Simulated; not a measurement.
**BrClFSn radical: inputs that go wrong**

4 inputs were typed for BrClFSn radical. Each is run as it stands; the log then has to tell whether the result can be used.

The runs use an electronic-structure code, Gaussian basis; the settings change from run to run.

1 further run of the same task is left out (for a known fault of the program).

## 1. The relaxed structure

The structure was relaxed beforehand with PBE0-D4 in a triple-zeta def2 set. Sn takes a core potential in def2 sets; no spin-orbit term is included.

SMILES `[F][Sn]([Cl])[Br]`, 4 atoms, charge 0, spin multiplicity 2.

Atoms are counted from 1 here; the program's logs count them from 0.

Bond lengths: F1–Sn2 1.917 Å, Sn2–Cl3 2.328 Å, Sn2–Br4 2.484 Å. Angles: F1–Sn2–Cl3 104.4°, F1–Sn2–Br4 106.2°, Cl3–Sn2–Br4 110.8°.

## 2. Attempt 1

File in.yaml:

```yaml
crystal:
  periodic: [false, false, false]
  atoms:
    - {symbol: F, position_ang: [-1.817838, 0.269312, 0.108095]}
    - {symbol: Sn, position_ang: [-0.130433, -0.619251, -0.087473]}
    - {symbol: Cl, position_ang: [0.970480, -0.223959, 1.925682]}
    - {symbol: Br, position_ang: [1.033391, 0.513597, -1.966504]}
basis:
  gaussian: {orbitals: def2-TZVP, fitting: {mean_field: cc-pVTZ-jkfit}}
magnetization: {spin_polarized: true, initial_magnetization: 1}
hamiltonian: {xc: {name: r2SCAN0}, dispersion: d3bjatm}
accuracy: high
output: {forces: true}
```

Command:

```sh
$ dft run in.yaml --threads 4 --pin off --events-out ev --progress --plain --max-ram 10444MiB
```

The program printed:

```text
Functional definition: r2SCAN0
  name "r2SCAN0"
  cite "Bursch, Neugebauer, Ehlert & Grimme, J. Chem. Phys. 156, 134105 (2022) doi:10.1063/5.0086040"
  cite "Furness, Kaplan, Ning, Perdew & Sun, J. Phys. Chem. Lett. 11, 8208 (2020) doi:10.1021/acs.jpclett.0c02405"
  cite "Furness, Kaplan, Ning, Perdew & Sun, J. Phys. Chem. Lett. 11, 9248 (2020) doi:10.1021/acs.jpclett.0c03077"
  parent r2scan
  parameter a = 0.25
  parameter k0 = 0.174
  parameter k1 = 0.065
  parameter a1 = 4.9479
  exchange = (1 - a)*r2scan_x(k0 = k0, k1 = k1, a1 = a1) + a*exact_x
  correlation = r2scan_c
Error: <dir> the basis set cc-pVTZ-JKFIT has no functions for Sn
```

It took 0.3 s on 4 threads of Arm Neoverse V1, shared host.

Diagnosis: Refused before any calculation. The fitting set named has no entry for an element of this molecule. Cure: leave the fitting key out, or name a set that covers all elements and suits the basis.

## 3. Attempt 2

File in.yaml:

```yaml
crystal:
  periodic: [false, false, false]
  atoms:
    - {symbol: F, position_ang: [-2.027493, 0.229748, 0.110682]}
    - {symbol: Sn, position_ang: [-0.494151, -0.524145, -0.165166]}
    - {symbol: Cl, position_ang: [1.171543, -0.199566, 1.924530]}
    - {symbol: Br, position_ang: [1.091158, 0.404415, -1.894726]}
basis:
  gaussian: {orbitals: def2-TZVPP}
total_charge: 1
hamiltonian: {xc: {name: HF}}
correlation: {method: mp2, frozen_orbitals: {F: 9}}
```

Launched as before.

The program printed:

```text
Functional definition: HF
  name "HF"
  cite "Fock, Z. Phys. 61, 126 (1930) doi:10.1007/BF01340294"
  parent pbe
  exchange = exact_x
  correlation = 0
Error: "frozen_orbitals" has no count for Sn
```

Run time: 0.05 s. Hardware: 4 threads of Arm Neoverse V1, shared host.

**Diagnosis.** The program refused the input. Frozen orbitals are typed for one element alone, and the program wants a count for each. It also asks for charge 1 and multiplicity 1, another species or state than the molecule above. Its coordinates are also moved off the relaxed structure. To mend it, leave frozen_orbitals out, or give every element a count that its core really has, and set charge and spin to those of the species named.

## 4. Attempt 3

File in.yaml:

```yaml
crystal:
  periodic: [false, false, false]
  atoms:
    - {symbol: F, position_ang: [-1.272486, 0.188518, 0.075666]}
    - {symbol: Sn, position_ang: [-0.078260, -0.433475, -0.052484]}
    - {symbol: Cl, position_ang: [0.679336, -0.156771, 1.347978]}
    - {symbol: Br, position_ang: [0.620034, 0.308158, -1.376553]}
basis:
  gaussian: {orbitals: x2c-TZVPPall, final_grid: {core_spheres: 8, valence_spheres: 7, degree: 23}}
magnetization: {spin_polarized: true, initial_magnetization: 1}
hamiltonian: {xc: {name: RPBE}}
output: {forces: true}
```

Same command.

The program printed (excerpt; [...] marks lines left out):

```text
Functional definition: RPBE
  name "RPBE"
  cite "Hammer, Hansen & Nørskov, Phys. Rev. B 59, 7413 (1999) doi:10.1103/PhysRevB.59.7413"
  cite "Perdew, Burke & Ernzerhof, Phys. Rev. Lett. 77, 3865 (1996) doi:10.1103/PhysRevLett.77.3865"
[...]
1399 factors; their error is unknown
[...]
mean field -254233.31610861 eV, -9342.9020414604 hartree, gradient 3.4e-5 eV, S^2 0.751095; 0 other end points of the search recorded, 0 dependent functions left out
[...]
reference -254233.31613937 eV, -9342.9020425909 hartree; 56, 55 occupied and 125, 126 virtual orbitals, 1399 factors
Total energy: -254233.31613937 eV, -9342.9020425909 hartree
Relativity: scalar
Atom 0 at    -1.272486     0.188518     0.075666 Å, force   -68.814982    34.666158     7.603098 eV/Å
Atom 1 at    -0.078260    -0.433475    -0.052484 Å, force    14.480227   -71.415094    -7.116570 eV/Å
Atom 2 at     0.679336    -0.156771     1.347978 Å, force    27.299566     9.094393    51.203416 eV/Å
Atom 3 at     0.620034     0.308158    -1.376553 Å, force    27.035189    27.654544   -51.689944 eV/Å
Dipole moment:     0.044895     0.037395     0.024091 e Å
```

Wall time 2.6 s (4 threads of Arm Neoverse V1, shared host); peak memory 0.32 GiB.

**Diagnosis.** It ended without an error, which proves nothing about the input. The geometry is squeezed well below its size. The shortest distance is 1.35 Å (F1–Sn2), against 1.92 Å in the relaxed molecule. Its energy is no property of the relaxed molecule. Fix: use the relaxed coordinates.

## 5. Attempt 4

File in.yaml:

```yaml
crystal:
  periodic: [true, true, true]
  atoms:
    - {symbol: F, position_ang: [-1.769371, 0.340691, 0.037830]}
    - {symbol: Sn, position_ang: [-0.287681, -0.849844, -0.045330]}
    - {symbol: Cl, position_ang: [1.046600, -0.227024, 1.872939]}
    - {symbol: Br, position_ang: [1.085680, 0.423080, -1.955273]}
basis:
  gaussian: {orbitals: def2-mTZVPP}
magnetization: {spin_polarized: true, initial_magnetization: 1}
hamiltonian: {xc: {name: LC-wPBE}}
output: {forces: true}
```

Same command.

The program printed:

```text
Error: YAML parse error: error: line 2 column 3: crystal: missing field `lattice` (a structure is typed as `lattice` and `atoms`, a molecule's as `atoms` in Å alone, or read from a run's directory, `checkpoint`)
 --> <input>:2:3
  |
1 | crystal:
2 |   periodic: [true, true, true]
  |   ^ crystal: missing field `lattice` (a structure is typed as `lattice` and `atoms`, a molecule's as `atoms` in Å alone, or read from a run's directory, `checkpoint`)
3 |   atoms:
4 |     - {symbol: F, position_ang: [-1.769371, 0.340691, 0.037830]}
  |
```

It took 0.05 s on 4 threads of Arm Neoverse V1, shared host.

What is wrong: Refused before any calculation. The molecule is marked periodic without a cell. Its coordinates are also moved off the relaxed structure. Fix: set periodic to false, or give a lattice.

## 6. How the tries ended

```tsv
attempt	level	ended	cause	time
1	r2SCAN0/def2-TZVP	refused	the fitting set named has no entry for an element of this molecule	0.3 s
2	MP2/def2-TZVPP	refused	frozen orbitals are typed for one element alone, and the program wants a count for each	0.05 s
3	RPBE/x2c-TZVPPall	converged	the geometry is squeezed well below its size	2.6 s
4	LC-wPBE/def2-mTZVPP	refused	the molecule is marked periodic without a cell	0.05 s
```

**Reading.** 3 refused, 1 converged. A refusal costs next to no computing time. The dangerous case is the input that converges on a wrong geometry, charge, spin, basis or grid: often only a look at the input shows it.
